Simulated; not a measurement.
# CH2Ge+ (doublet): one geometry, many settings

What do other methods and options give for CH2Ge+ (doublet) at this geometry, and how long do they take?

Program: an electronic-structure code, Gaussian basis. Level of theory: the settings change from run to run. These are calculated values, not measurements.

15 further runs of the same task are left out: 5 that didn't finish, 10 set aside as unsound or not needed.

## (1) The geometry

The geometry is a PBE0/def2-TZVP stationary point (not a proven minimum) of the parent state, kept for this charge and spin. No spin-orbit coupling is included. The filled d shell of Ge may be among the frozen orbitals whatever the setting's name suggests; the logs give the count.

4 atoms, charge 1, spin multiplicity 2.

Atoms are counted from 1 here; the program's logs count them from 0.

Bond lengths: Ge1–C2 1.831 Å, Ge1–H3 1.529 Å, Ge1–H4 1.529 Å. Angles: C2–Ge1–H3 122.3°, C2–Ge1–H4 122.3°, H3–Ge1–H4 115.5°.

## (2) NEVPT4(SD)(9,6)/STO-3G

Input file in.yaml:

```yaml
crystal:
  periodic: [false, false, false]
  atoms:
    - {symbol: Ge, position_ang: [0.000000, 0.000000, 0.234821]}
    - {symbol: C, position_ang: [0.000000, 0.000000, -1.596582]}
    - {symbol: H, position_ang: [0.000000, 1.293054, 1.050973]}
    - {symbol: H, position_ang: [0.000000, -1.293054, 1.050973]}
basis:
  gaussian: {orbitals: STO-3G}
total_charge: 1
magnetization: {spin_polarized: false, initial_magnetization: 1}
correlation: {method: fic_nevpt4_sd, electrons: outside_noble_gas, active_space: {window: {electrons: 9, orbitals: 6}}}
```

Run with:

```sh
dft run in.yaml --threads 1 --pin off --events-out ev --progress --plain --max-ram 2393MiB
```

Output:

```text
Functional definition: HF
  name "HF"
  cite "Fock, Z. Phys. 61, 126 (1930) doi:10.1007/BF01340294"
  parent pbe
  exchange = exact_x
  correlation = 0
269 factors; integrals over basis functions are off by at most 4.6e-5 eV
mean field evaluation 1: about -56868.3975 eV, gradient 7.5e0 eV
mean field evaluation 2: about -56868.4076 eV, gradient 7.5e0 eV
mean field evaluation 4: about -56868.8494 eV, gradient 6.4e-1 eV
mean field evaluation 8: about -56868.8577 eV, gradient 2.3e-6 eV
mean field evaluation 16: about -56864.9324 eV, gradient 4.0e-5 eV
mean field evaluation 32: about -56867.9951 eV, gradient 6.3e-1 eV
mean field evaluation 64: about -56868.8571 eV, gradient 2.8e-1 eV
mean field evaluation 96: about -56864.9297 eV, gradient 4.3e-1 eV
mean field -56868.85770989 eV, -2089.8919737423 hartree, gradient 4.0e-6 eV, S^2 0.750000; 15 other end points of the search recorded, 0 dependent functions left out
reference -56868.85770989 eV, -2089.8919737423 hartree; 20, 19 occupied and 5, 6 virtual orbitals, 269 factors
state -56869.50882112 eV, -2089.9159016386 hartree
state -56869.50882112 eV, -2089.9159016386 hartree; corrected -56871.21512873 eV, -2089.9786072866 hartree
Total energy: -56871.21512873 eV, -2089.9786072866 hartree
```

Run time: 1.4 s. Hardware: 1 thread of Intel Xeon Platinum 8488C, shared host.

From the report: 17 determinants; active occupations 2.00, 2.00, 2.00, 1.91, 1.00, 0.09.

## (3) MP2 on UHF/cc-pVDZ

Input file in.yaml:

```yaml
crystal:
  periodic: [false, false, false]
  atoms:
    - {symbol: Ge, position_ang: [0.000000, 0.000000, 0.234821]}
    - {symbol: C, position_ang: [0.000000, 0.000000, -1.596582]}
    - {symbol: H, position_ang: [0.000000, 1.293054, 1.050973]}
    - {symbol: H, position_ang: [0.000000, -1.293054, 1.050973]}
basis:
  gaussian: {orbitals: cc-pVDZ, point_charges: [{charge: -1.00, position_ang: [3.397, 0.149, 0.153]}]}
total_charge: 1
magnetization: {spin_polarized: true, initial_magnetization: 1}
correlation: {method: mp2, electrons: outside_noble_gas}
```

The command is unchanged.

Output, shortened:

```text
Functional definition: HF
  name "HF"
  cite "Fock, Z. Phys. 61, 126 (1930) doi:10.1007/BF01340294"
  parent pbe
[...]
546 factors; integrals over basis functions are off by at most 1.1e-3 eV
[...]
mean field -57526.35631666 eV, -2114.0546018726 hartree, gradient 2.9e-6 eV, S^2 1.409216; 9 other end points of the search recorded, 0 dependent functions left out
15 core orbitals not correlated: weight in the atoms' cores, before any rotation towards them, 0.999 or more for the frozen orbitals, at most 0.001 for the correlated occupied ones
reference -57526.35631666 eV, -2114.0546018726 hartree; 5, 4 occupied and 31, 32 virtual orbitals, 546 factors
second order -3.54763693 eV of doubles, -0.00000000 eV of singles
Total energy: -57529.90395360 eV, -2114.1849751253 hartree
```

Run time: 2.8 s. Hardware: 1 thread of Intel Xeon Platinum 8488C, shared host.

From the report: ⟨S²⟩ of the determinant 1.409 (pure doublet: 0.75). The determinant is far from a pure spin state, so its energy mixes those of several spin states (harmless only where they are near-degenerate, as at dissociation).

## (4) NEVPT2(3,2)/cc-pVDZ

Input file in.yaml:

```yaml
crystal:
  periodic: [false, false, false]
  atoms:
    - {symbol: Ge, position_ang: [0.000000, 0.000000, 0.234821]}
    - {symbol: C, position_ang: [0.000000, 0.000000, -1.596582]}
    - {symbol: H, position_ang: [0.000000, 1.293054, 1.050973]}
    - {symbol: H, position_ang: [0.000000, -1.293054, 1.050973]}
basis:
  gaussian: {orbitals: cc-pVDZ}
total_charge: 1
magnetization: {spin_polarized: false, initial_magnetization: 1}
correlation: {method: sc_nevpt2, electrons: valence, active_space: {window: {electrons: 3, orbitals: 2}}}
scf: {lower_state_search: light}
```

Launched as before.

Output, shortened:

```text
Functional definition: HF
  name "HF"
  cite "Fock, Z. Phys. 61, 126 (1930) doi:10.1007/BF01340294"
  parent pbe
[...]
546 factors; integrals over basis functions are off by at most 1.1e-3 eV
[...]
mean field -57521.39287250 eV, -2113.8721986638 hartree, gradient 2.9e-6 eV, S^2 0.750000; 8 other end points of the search recorded, 0 dependent functions left out
reference -57521.39287250 eV, -2113.8721986638 hartree; 20, 19 occupied and 31, 32 virtual orbitals, 546 factors
state -57521.39287250 eV, -2113.8721986638 hartree
state -57521.39287250 eV, -2113.8721986638 hartree; corrected -57525.83979562 eV, -2114.0356200744 hartree
WARN: 1 active orbitals are nearly empty or full. The corrections depend on them more than the energy does, and are more stable in an active space without them
Total energy: -57525.83979562 eV, -2114.0356200744 hartree
```

Wall time 3.6 s (1 thread of Intel Xeon Platinum 8488C, shared host).

From the report: 1 determinant; active occupations 2.00, 1.00. The report marks this result as in doubt.

## (5) BCCD/6-31G

Edit in.yaml of step 4 so:

```diff
@@ -8,6 +8,7 @@
 basis:
-  gaussian: {orbitals: cc-pVDZ}
+  gaussian: {orbitals: 6-31G}
 total_charge: 1
 magnetization: {spin_polarized: false, initial_magnetization: 1}
-correlation: {method: sc_nevpt2, electrons: valence, active_space: {window: {electrons: 3, orbitals: 2}}}
-scf: {lower_state_search: light}
+hamiltonian: {xc: {name: PBE}}
+correlation: {method: bccd, electrons: valence, diis_vectors: 1}
+output: {forces: true}
```

Launched as before.

Output, shortened:

```text
Functional definition: PBE
  name "PBE"
  cite "Perdew, Burke & Ernzerhof, Phys. Rev. Lett. 77, 3865 (1996) doi:10.1103/PhysRevLett.77.3865"
  parent pbe
[...]
441 factors; integrals over basis functions are off by at most 4.8e-4 eV
[...]
mean field -57552.38928466 eV, -2115.0112958006 hartree, gradient 1.4e-6 eV, S^2 0.750000; 11 other end points of the search recorded, 0 dependent functions left out
[...]
unrestricted determinant -57512.59024564 eV, -2113.5487080936 hartree, S^2 1.4262
10 core orbitals not correlated: weight in the atoms' cores, before any rotation towards them, 1.000 or more for the frozen orbitals, at most 0.000 for the correlated occupied ones
reference -57511.21270814 eV, -2113.4980845241 hartree; 10, 9 occupied and 22, 23 virtual orbitals, 441 factors
second order -7.48366269 eV of doubles, -0.58791319 eV of singles
cycle   1  -7.75288516 eV  change    3.1e-1 eV  update   8.9e-2
[...]
cycle  32  -8.21047273 eV  change   -2.8e-7 eV  update   2.0e-7
[...]
Total energy: -57519.42318087 eV, -2113.7998138318 hartree
Atom 0 at     0.000000     0.000000     0.234821 Å, force     0.000000    -0.000000     3.969040 eV/Å
Atom 1 at     0.000000     0.000000    -1.596582 Å, force     0.000000     0.000000    -3.960320 eV/Å
Atom 2 at     0.000000     1.293054     1.050973 Å, force    -0.000000     0.271227    -0.004360 eV/Å
Atom 3 at     0.000000    -1.293054     1.050973 Å, force    -0.000000    -0.271227    -0.004360 eV/Å
Dipole moment:     0.000000    -0.000000     0.215646 e Å
```

Wall time 9 s (1 thread of Intel Xeon Platinum 8488C, shared host).

From the report: correlation -8.2105 eV; largest double amplitude 0.11.

## (6) BCCD on UHF/cc-pVDZ

Input file in.yaml:

```yaml
crystal:
  periodic: [false, false, false]
  atoms:
    - {symbol: Ge, position_ang: [0.000000, 0.000000, 0.234821]}
    - {symbol: C, position_ang: [0.000000, 0.000000, -1.596582]}
    - {symbol: H, position_ang: [0.000000, 1.293054, 1.050973]}
    - {symbol: H, position_ang: [0.000000, -1.293054, 1.050973]}
basis:
  gaussian: {orbitals: cc-pVDZ}
total_charge: 1
magnetization: {spin_polarized: true, initial_magnetization: 1}
hamiltonian: {pseudopotentials: {relativity: scalar}}
correlation: {method: bccd, electrons: valence}
```

Same command.

Output, shortened:

```text
Functional definition: HF
  name "HF"
  cite "Fock, Z. Phys. 61, 126 (1930) doi:10.1007/BF01340294"
  parent pbe
[...]
546 factors; integrals over basis functions are off by at most 1.1e-3 eV
[...]
mean field -57987.99874783 eV, -2131.0196483055 hartree, gradient 2.0e-6 eV, S^2 1.416032; 22 other end points of the search recorded, 0 dependent functions left out
determinant -57987.99874783 eV, -2131.0196483055 hartree, with singles and doubles -57993.24885431 eV, -2131.2125861600 hartree
determinant -57987.58142071 eV, -2131.0043118165 hartree, with singles and doubles -57992.70165690 eV, -2131.1924770260 hartree
determinant -57987.35515866 eV, -2130.9959968397 hartree, with singles and doubles -57992.63982602 eV, -2131.1902047833 hartree
determinant -57987.07208975 eV, -2130.9855942491 hartree, with singles and doubles -57992.51802957 eV, -2131.1857288460 hartree
[...]
determinant -57984.76773622 eV, -2130.9009108188 hartree, with singles and doubles -57990.09517805 eV, -2131.0966906951 hartree
determinant -57987.99874783 eV, -2131.0196483055 hartree, with singles and doubles -57993.27615145 eV, -2131.2135893113 hartree
determinant -57987.58142071 eV, -2131.0043118165 hartree, with singles and doubles -57992.79964833 eV, -2131.1960781447 hartree
10 core orbitals not correlated: weight in the atoms' cores, before any rotation towards them, 1.000 or more for the frozen orbitals, at most 0.000 for the correlated occupied ones
reference -57987.99874783 eV, -2131.0196483055 hartree; 10, 9 occupied and 31, 32 virtual orbitals, 546 factors
second order -4.11973852 eV of doubles, -0.00000000 eV of singles
cycle   1  -5.28655565 eV  change   -9.2e-3 eV  update   1.6e-2
[...]
cycle  19  -5.27035786 eV  change    7.0e-7 eV  update   7.3e-6
WARN: the results are in doubt because among natural orbitals the method converges to other amplitudes
Total energy: -57993.26910568 eV, -2131.2133303843 hartree
Relativity: scalar
In doubt: among natural orbitals the method converges to other amplitudes
```

Wall time 20 s (1 thread of Intel Xeon Platinum 8488C, shared host).

From the report: ⟨S²⟩ of the determinant 1.416 (pure doublet: 0.75); correlation -5.2704 eV; largest double amplitude 0.06. The determinant is far from a pure spin state, so its energy mixes those of several spin states (harmless only where they are near-degenerate, as at dissociation). The program marks this result as in doubt; its last lines say why.

## (7) All runs side by side

 † marks a result that the program doubts.

| level | correlated | functions | energy (eV) | time |
| --- | --- | --- | --- | --- |
| NEVPT4(SD)(9,6)/STO-3G | outside noble gas | 25 | -56871.2151 | 1.4 s |
| MP2 on UHF/cc-pVDZ (beside a point charge) | outside noble gas | 51 | -57529.9040 | 2.8 s |
| NEVPT2(3,2)/cc-pVDZ † | valence | 51 | -57525.8398 | 3.6 s |
| BCCD/6-31G (on PBE orbitals) | valence | 42 | -57519.4232 | 9 s |
| BCCD on UHF/cc-pVDZ (relativity set) † | valence | 51 | -57993.2691 | 20 s |

## (8) Outcome

| quantity | value |
| --- | --- |
| runs | 5 |
| quickest | NEVPT4(SD)(9,6)/STO-3G, 1.4 s |
| slowest | BCCD on UHF/cc-pVDZ (relativity set) †, 20 s |

**Reading.** Total energies in different bases, with other cores or another treatment of relativity can't be set against each other. BCCD on UHF/cc-pVDZ (relativity set) † took 14 times as long as NEVPT4(SD)(9,6)/STO-3G; the jobs differ in more than the method.
